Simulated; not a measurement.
# CdTe: a line through a two-coordinate scan


Computed with an electronic-structure code (DFT PBEsol, scalar-relativistic, plane waves, PAW, unless a step's input says otherwise).

2 further runs of the same task are left out: 2 set aside as unsound or not needed. Runs told in other sessions of the task aren't counted.

## (1) The system as given

Symmetry: P6_3mc, No. 186, hexagonal system. The conventional cell has a = 4.583 Å, b = 4.583 Å, c = 7.517 Å, α = 90.00°, β = 90.00°, γ = 120.00°. Cd (site symmetry 3m) is surrounded by 4 Te at 2.81 Å. Te (site symmetry 3m) is surrounded by 4 Cd at 2.81 Å.

As a file:

```xyz
4
Lattice="2.2915 -3.9692 0.0000 2.2915 3.9692 0.0000 0.0000 0.0000 7.5169" Properties=species:S:1:pos:R:3 pbc="T T T"
Cd    2.2915   -2.6445    7.5191
Cd    2.2915    2.6445    3.7606
Te    2.2915    2.6484    6.5752
Te    2.2915   -2.6484    2.8167
```

It goes back to an entry of the Materials Project, which need not be the stable form.

This cell was relaxed beforehand with the same method: volume 34.19 Å³/atom, gap on the mesh 0.69 eV.

## (2) Plan of the line

The energy is mapped over two normal modes frozen in (zone-centre modes of the cell shown).

- amplitude of mode 4 (27 cm⁻¹), largest displacement: 7 values from −0.700 to 0.700 Å
- amplitude of mode 5 (27 cm⁻¹), largest displacement: 7 values from −0.700 to 0.700 Å

Nothing else is relaxed (the cell and all other modes fixed). Energies count from the relaxed high-symmetry cell. Points are written as (first, second).

The modes come from a phonon run on the reference cell, made beforehand.

The patterns, per unit of each coordinate (Å):

```csv
atom,x1,y1,z1,x2,y2,z2
Cd1,1.000,0.000,0.000,0.000,1.000,0.001
Cd2,-1.000,0.000,0.000,0.000,-1.000,0.001
Te3,0.892,0.000,0.000,0.000,0.892,-0.001
Te4,-0.892,0.000,0.000,0.000,-0.892,-0.001
```

## (3) Grid point (0.000 Å, −0.700 Å)

Input file input.yaml:

```yaml
crystal:
  lattice:
    - [2.2915272016, -3.9691815323, 0.0]
    - [2.2915272016, 3.9691815323, 0.0]
    - [0.0, 0.0, 7.5169351064]
  atoms:
    - { symbol: Cd, position: [0.9213027597, 0.0786972403, 0.0001999777] }
    - { symbol: Cd, position: [0.0786972403, 0.9213027597, 0.5001999777] }
    - { symbol: Te, position: [0.245005643, 0.754994357, 0.874790277] }
    - { symbol: Te, position: [0.754994357, 0.245005643, 0.374790277] }
basis:
  ecutwfc: 420
kpoints:
  mp_grid: { grid: [9, 9, 4] }
hamiltonian:
  xc: pbesol
  pseudopotentials: { kind: paw, paw: { folder: soft_1 } }
scf:
  occupations: { method: gaussian, width: 0.05 }
output:
  forces: true
  stress: true
  eigenvalues: true
```

Command:

```sh
$ dft run input.yaml --threads 2 --pin off --max-ram 4096MiB --backend cpu --events-out ev --progress --plain --runs-dir out
```

The program printed, shortened:

```text
Warning: <dir> the record states the generating functional pbe (its physics header spells it `PBE`), which answers neither for hamiltonian.xc's functional nor for the pbesol family's — results may be inconsistent (PPs are generated against a specific XC)
[...]
Warning: RAYON_NUM_THREADS=2 ignored (pool sized by the plan → 2); use --threads N
[...]
Pseudopotentials: kind: paw
Pseudopotential: Cd, paw, valence charge 20, recommended cutoff 420 eV (normal), <dir>
Pseudopotential: Te, paw, valence charge 16, recommended cutoff 420 eV (normal), <dir>
Functional definition: PBEsol
[...]
Crystal: 4 atoms, lattice volume = 136.740 Å³
Basis set: ecut = 420 eV, 2707 PW (Γ), exchange–correlation on 64×64×108 points (8 copies of the dense FFT grid, shifted against one another)
Bands: 44, of which v1, the nominal top of the filled ones, is band 36 counted from 1 (35 counted from 0)
Symmetry: 4 space group operations
Space group: Cmc21 (ITA 36), of the structure as read, at distance tolerance 5.2e-5 Å
k-points: 75 of 324 (time reversal used)
[...]
SCF iter   1: F=—  HF=-30172.638257 eV  |F-HF|=—  |Δ(HF+E_count)|=         —  Δρ=2.02e-2  dr2=4.20e-1  ethr=3.10e-3  ⟨swp⟩=8.9  Hψ=14389  notcnv=0  defer=33
[...]
SCF iter   8: F=-30172.535150 eV  HF=-30172.535150 eV  |F-HF|=3.31e-8  |Δ(HF+E_count)|=   1.04e-6  Δρ=3.54e-6  dr2=2.78e-8  ethr=1.39e-10  ⟨swp⟩=12.6  Hψ=15517  notcnv=0
[...]
SCF converged after 8 iterations
Free energy (F): -30172.535150 eV
[...]
E sigma→0 (E₀):  -30172.535150 eV
Fermi energy:    7.580485 eV
[...]
--- Forces (eV/Å), atoms counted from 1 ---
  atom   1  Cd     0.00000000     0.53731974     0.29100672
  atom   2  Cd     0.00000000    -0.53731974     0.29100672
  atom   3  Te     0.00000000     0.16321406    -0.29098980
  atom   4  Te     0.00000000    -0.16321406    -0.29098980
[...]
--- Stress (GPa, compression-positive) ---
        0.263606       0.000000      -0.000000
        0.000000      -1.846503      -0.000000
       -0.000000      -0.000000      -2.189373
  P = ⅓ Tr σ = -1.2574 GPa (-12.574 kbar)
--- Band table (eV; the first three rows and the last of 75) ---
[...]
```

Wall time 23 s (2 threads of Arm Neoverse V1, shared host); peak memory 0.54 GiB.

That is 0.45 eV from the zero.

## (4) Point (0.000 Å, −0.467 Å)

Input file input.yaml:

```yaml
crystal:
  lattice:
    - [2.2915272016, -3.9691815323, 0.0]
    - [2.2915272016, 3.9691815323, 0.0]
    - [0.0, 0.0, 7.5169351064]
  atoms:
    - { symbol: Cd, position: [0.8919138406, 0.1080861594, 0.0002272687] }
    - { symbol: Cd, position: [0.1080861594, 0.8919138406, 0.5002272687] }
    - { symbol: Te, position: [0.2188002213, 0.7811997787, 0.8747662339] }
    - { symbol: Te, position: [0.7811997787, 0.2188002213, 0.3747662339] }
basis:
  ecutwfc: 420
kpoints:
  mp_grid: { grid: [9, 9, 4] }
hamiltonian:
  xc: pbesol
  pseudopotentials: { kind: paw, paw: { folder: soft_1 } }
scf:
  occupations: { method: gaussian, width: 0.05 }
output:
  forces: true
  stress: true
  eigenvalues: true
```

Command:

```sh
$ dft run input.yaml --threads 2 --pin off --max-ram 4096MiB --backend cpu --events-out ev --progress --plain --runs-dir out
```

The program printed, shortened:

```text
Warning: <dir> the record states the generating functional pbe (its physics header spells it `PBE`), which answers neither for hamiltonian.xc's functional nor for the pbesol family's — results may be inconsistent (PPs are generated against a specific XC)
[...]
Warning: RAYON_NUM_THREADS=2 ignored (pool sized by the plan → 2); use --threads N
[...]
[... 4 set-up lines as earlier in the session ...]
[...]
Crystal: 4 atoms, lattice volume = 136.740 Å³
Basis set: ecut = 420 eV, 2707 PW (Γ), exchange–correlation on 64×64×108 points (8 copies of the dense FFT grid, shifted against one another)
Bands: 44, of which v1, the nominal top of the filled ones, is band 36 counted from 1 (35 counted from 0)
[... 2 set-up lines as earlier in the session ...]
k-points: 75 of 324 (time reversal used)
[...]
SCF iter   1: F=—  HF=-30172.894455 eV  |F-HF|=—  |Δ(HF+E_count)|=         —  Δρ=2.00e-2  dr2=3.98e-1  ethr=3.10e-3  ⟨swp⟩=9.0  Hψ=14493  notcnv=0  defer=28
[...]
SCF iter   8: F=-30172.805817 eV  HF=-30172.805817 eV  |F-HF|=3.91e-8  |Δ(HF+E_count)|=   1.35e-6  Δρ=3.51e-6  dr2=2.39e-8  ethr=1.39e-10  ⟨swp⟩=12.6  Hψ=15777  notcnv=0
[...]
SCF converged after 8 iterations
Free energy (F): -30172.805817 eV
[...]
E sigma→0 (E₀):  -30172.805817 eV
Fermi energy:    7.607650 eV
[...]
--- Forces (eV/Å), atoms counted from 1 ---
  atom   1  Cd     0.00000000     0.30131049     0.25057878
  atom   2  Cd     0.00000000    -0.30131049     0.25057878
  atom   3  Te     0.00000000     0.16464973    -0.25056741
  atom   4  Te     0.00000000    -0.16464973    -0.25056741
[...]
--- Stress (GPa, compression-positive) ---
        0.420937       0.000000      -0.000000
        0.000000      -1.068481      -0.000000
       -0.000000      -0.000000      -1.760608
  P = ⅓ Tr σ = -0.8027 GPa (-8.027 kbar)
--- Band table (eV; the first three rows and the last of 75) ---
[...]
```

Wall time 23 s (2 threads of Arm Neoverse V1, shared host); peak memory 0.55 GiB.

That is 0.18 eV from the zero.

## (5) The run at (0.000 Å, −0.233 Å)

Input file input.yaml:

```yaml
crystal:
  lattice:
    - [2.2915272016, -3.9691815323, 0.0]
    - [2.2915272016, 3.9691815323, 0.0]
    - [0.0, 0.0, 7.5169351064]
  atoms:
    - { symbol: Cd, position: [0.8625123245, 0.1374876755, 0.0002545715] }
    - { symbol: Cd, position: [0.1374876755, 0.8625123245, 0.5002545715] }
    - { symbol: Te, position: [0.1925835672, 0.8074164328, 0.8747421806] }
    - { symbol: Te, position: [0.8074164328, 0.1925835672, 0.3747421806] }
basis:
  ecutwfc: 420
kpoints:
  mp_grid: { grid: [9, 9, 4] }
hamiltonian:
  xc: pbesol
  pseudopotentials: { kind: paw, paw: { folder: soft_1 } }
scf:
  occupations: { method: gaussian, width: 0.05 }
output:
  forces: true
  stress: true
  eigenvalues: true
```

Command:

```sh
$ dft run input.yaml --threads 2 --pin off --max-ram 4096MiB --backend cpu --events-out ev --progress --plain --runs-dir out
```

The program printed, shortened:

```text
[...]
SCF converged after 8 iterations
Free energy (F): -30172.947705 eV
[...]
E sigma→0 (E₀):  -30172.947705 eV
Fermi energy:    7.623814 eV
[...]
--- Forces (eV/Å), atoms counted from 1 ---
  atom   1  Cd     0.00000000     0.10576393     0.09156695
  atom   2  Cd     0.00000000    -0.10576393     0.09156695
  atom   3  Te     0.00000000     0.07360935    -0.09156506
  atom   4  Te     0.00000000    -0.07360935    -0.09156506
[...]
--- Stress (GPa, compression-positive) ---
        0.265151       0.000000      -0.000000
        0.000000      -0.390780      -0.000000
       -0.000000      -0.000000      -0.632063
  P = ⅓ Tr σ = -0.2526 GPa (-2.526 kbar)
--- Band table (eV; the first three rows and the last of 75) ---
[...]
```

Run time: 23 s. Hardware: 2 threads of Arm Neoverse V1, shared host; peak memory 0.56 GiB.

Energy on the map's scale: 0.036 eV.

## (6) The run at (0.000 Å, 0.233 Å)

Input file input.yaml:

```yaml
crystal:
  lattice:
    - [2.2915272016, -3.9691815323, 0.0]
    - [2.2915272016, 3.9691815323, 0.0]
    - [0.0, 0.0, 7.5169351064]
  atoms:
    - { symbol: Cd, position: [0.8037344863, 0.1962655137, 0.0003091535] }
    - { symbol: Cd, position: [0.1962655137, 0.8037344863, 0.5003091535] }
    - { symbol: Te, position: [0.140172724, 0.859827276, 0.8746940944] }
    - { symbol: Te, position: [0.859827276, 0.140172724, 0.3746940944] }
basis:
  ecutwfc: 420
kpoints:
  mp_grid: { grid: [9, 9, 4] }
hamiltonian:
  xc: pbesol
  pseudopotentials: { kind: paw, paw: { folder: soft_1 } }
scf:
  occupations: { method: gaussian, width: 0.05 }
output:
  forces: true
  stress: true
  eigenvalues: true
```

Command:

```sh
$ dft run input.yaml --threads 2 --pin off --max-ram 4096MiB --backend cpu --events-out ev --progress --plain --runs-dir out
```

The program printed, shortened:

```text
[...]
SCF converged after 8 iterations
Free energy (F): -30172.949283 eV
[...]
E sigma→0 (E₀):  -30172.949283 eV
Fermi energy:    7.595410 eV
[...]
--- Forces (eV/Å), atoms counted from 1 ---
  atom   1  Cd     0.00000000    -0.07042660     0.09539400
  atom   2  Cd     0.00000000     0.07042660     0.09539400
  atom   3  Te     0.00000000    -0.09817461    -0.09539202
  atom   4  Te     0.00000000     0.09817461    -0.09539202
[...]
--- Stress (GPa, compression-positive) ---
       -0.291296       0.000000      -0.000000
        0.000000       0.157197      -0.000000
       -0.000000      -0.000000      -0.657095
  P = ⅓ Tr σ = -0.2637 GPa (-2.637 kbar)
--- Band table (eV; the first three rows and the last of 75) ---
[...]
```

Wall time 23 s (2 threads of Arm Neoverse V1, shared host); peak memory 0.54 GiB.

Energy on the map's scale: 0.034 eV.

## (7) The run at (0.000 Å, 0.467 Å)

Input file input.yaml:

```yaml
crystal:
  lattice:
    - [2.2915272016, -3.9691815323, 0.0]
    - [2.2915272016, 3.9691815323, 0.0]
    - [0.0, 0.0, 7.5169351064]
  atoms:
    - { symbol: Cd, position: [0.7743329702, 0.2256670298, 0.0003364563] }
    - { symbol: Cd, position: [0.2256670298, 0.7743329702, 0.5003364563] }
    - { symbol: Te, position: [0.1139560699, 0.8860439301, 0.8746700411] }
    - { symbol: Te, position: [0.8860439301, 0.1139560699, 0.3746700411] }
basis:
  ecutwfc: 420
kpoints:
  mp_grid: { grid: [9, 9, 4] }
hamiltonian:
  xc: pbesol
  pseudopotentials: { kind: paw, paw: { folder: soft_1 } }
scf:
  occupations: { method: gaussian, width: 0.05 }
output:
  forces: true
  stress: true
  eigenvalues: true
```

Command:

```sh
$ dft run input.yaml --threads 2 --pin off --max-ram 4096MiB --backend cpu --events-out ev --progress --plain --runs-dir out
```

The program printed, shortened:

```text
[...]
SCF converged after 8 iterations
Free energy (F): -30172.818612 eV
[...]
E sigma→0 (E₀):  -30172.818612 eV
Fermi energy:    7.621015 eV
[...]
--- Forces (eV/Å), atoms counted from 1 ---
  atom   1  Cd     0.00000000    -0.18492378     0.28040189
  atom   2  Cd     0.00000000     0.18492378     0.28040189
  atom   3  Te     0.00000000    -0.26487798    -0.28039104
  atom   4  Te     0.00000000     0.26487798    -0.28039104
[...]
--- Stress (GPa, compression-positive) ---
       -0.502450       0.000000      -0.000000
        0.000000      -0.109698      -0.000000
       -0.000000      -0.000000      -1.839987
  P = ⅓ Tr σ = -0.8174 GPa (-8.174 kbar)
--- Band table (eV; the first three rows and the last of 75) ---
[...]
```

It took 23 s on 2 threads of Arm Neoverse V1, shared host; peak memory 0.52 GiB.

Energy on the map's scale: 0.17 eV.

## (8) The run at (0.000 Å, 0.700 Å)

Input file input.yaml:

```yaml
crystal:
  lattice:
    - [2.2915272016, -3.9691815323, 0.0]
    - [2.2915272016, 3.9691815323, 0.0]
    - [0.0, 0.0, 7.5169351064]
  atoms:
    - { symbol: Cd, position: [0.7449440511, 0.2550559489, 0.0003637473] }
    - { symbol: Cd, position: [0.2550559489, 0.7449440511, 0.5003637473] }
    - { symbol: Te, position: [0.0877506482, 0.9122493518, 0.874645998] }
    - { symbol: Te, position: [0.9122493518, 0.0877506482, 0.374645998] }
basis:
  ecutwfc: 420
kpoints:
  mp_grid: { grid: [9, 9, 4] }
hamiltonian:
  xc: pbesol
  pseudopotentials: { kind: paw, paw: { folder: soft_1 } }
scf:
  occupations: { method: gaussian, width: 0.05 }
output:
  forces: true
  stress: true
  eigenvalues: true
```

Command:

```sh
$ dft run input.yaml --threads 2 --pin off --max-ram 4096MiB --backend cpu --events-out ev --progress --plain --runs-dir out
```

The program printed, shortened:

```text
Warning: <dir> the record states the generating functional pbe (its physics header spells it `PBE`), which answers neither for hamiltonian.xc's functional nor for the pbesol family's — results may be inconsistent (PPs are generated against a specific XC)
[...]
Warning: RAYON_NUM_THREADS=2 ignored (pool sized by the plan → 2); use --threads N
[...]
[... 4 set-up lines as earlier in the session ...]
[...]
Crystal: 4 atoms, lattice volume = 136.740 Å³
Basis set: ecut = 420 eV, 2707 PW (Γ), exchange–correlation on 64×64×108 points (8 copies of the dense FFT grid, shifted against one another)
Bands: 44, of which v1, the nominal top of the filled ones, is band 36 counted from 1 (35 counted from 0)
[... 2 set-up lines as earlier in the session ...]
k-points: 75 of 324 (time reversal used)
[...]
SCF iter   1: F=—  HF=-30172.649956 eV  |F-HF|=—  |Δ(HF+E_count)|=         —  Δρ=2.02e-2  dr2=4.16e-1  ethr=3.10e-3  ⟨swp⟩=9.2  Hψ=14587  notcnv=0  defer=22
[...]
SCF iter   8: F=-30172.549808 eV  HF=-30172.549808 eV  |F-HF|=3.15e-8  |Δ(HF+E_count)|=   1.13e-6  Δρ=3.36e-6  dr2=2.24e-8  ethr=1.39e-10  ⟨swp⟩=12.4  Hψ=15490  notcnv=0
[...]
SCF converged after 8 iterations
Free energy (F): -30172.549808 eV
[...]
E sigma→0 (E₀):  -30172.549808 eV
Fermi energy:    7.733226 eV
[...]
--- Forces (eV/Å), atoms counted from 1 ---
  atom   1  Cd     0.00000000    -0.31974837     0.37756112
  atom   2  Cd     0.00000000     0.31974837     0.37756112
  atom   3  Te     0.00000000    -0.45380894    -0.37754443
  atom   4  Te     0.00000000     0.45380894    -0.37754443
[...]
--- Stress (GPa, compression-positive) ---
       -0.602580       0.000000      -0.000000
        0.000000      -0.893363      -0.000000
       -0.000000      -0.000000      -2.209999
  P = ⅓ Tr σ = -1.2353 GPa (-12.353 kbar)
--- Band table (eV; the first three rows and the last of 75) ---
[...]
```

It took 23 s on 2 threads of Arm Neoverse V1, shared host; peak memory 0.54 GiB.

On the map this point reads 0.43 eV.

## (9) The line in numbers

```
amplitude of mode 5 (27 cm⁻¹), largest displacement (Å)  step  energy (eV)  slope (eV per Å)  pressure (GPa)  band gap on the k-mesh (eV)  largest force on an atom (eV/Å)
                                                 −0.700     3         0.45             −1.37           −1.26                         0.44                             0.61
                                                 −0.467     4         0.18             −0.90           −0.80                         0.52                             0.39
                                                 −0.233     5        0.036             −0.34           −0.25                         0.61                             0.14
                                                  0.000     –         0.00              0.00           −0.01                         0.69                             0.01
                                                  0.233     6        0.034              0.32           −0.26                         0.68                             0.14
                                                  0.467     7         0.17              0.84           −0.82                         0.57                             0.39
                                                  0.700     8         0.43              1.45           −1.24                         0.44                             0.59
```

Energies count from the relaxed high-symmetry cell. Rows without a step come from runs not printed here or follow by symmetry. Slopes come from the forces (and the stress, where the cell changes), not from differences of energies.

**Reading.** Of the points computed the energy is lowest at 0.000 Å, 0.00 eV from the zero. Energies and slopes round the minimum, fitted together, put the minimum at −0.0023 Å, with a curvature of about 1.2 eV per Å². The highest point computed, at −0.700 Å, lies 0.45 eV above the lowest. This is one cut through a surface in two coordinates; it holds the lowest point sampled, which need not be a minimum. With the other coordinates free, the energies away from the reference would be the same or lower. These runs have no spin-orbit coupling; with Te it would split and shift bands.

The gaps are Kohn-Sham values of a semilocal functional, not quasiparticle or optical gaps. Such gaps usually fall short of the measured ones; spin-orbit coupling, left out here, narrows gaps with Te, so the two errors partly cancel.
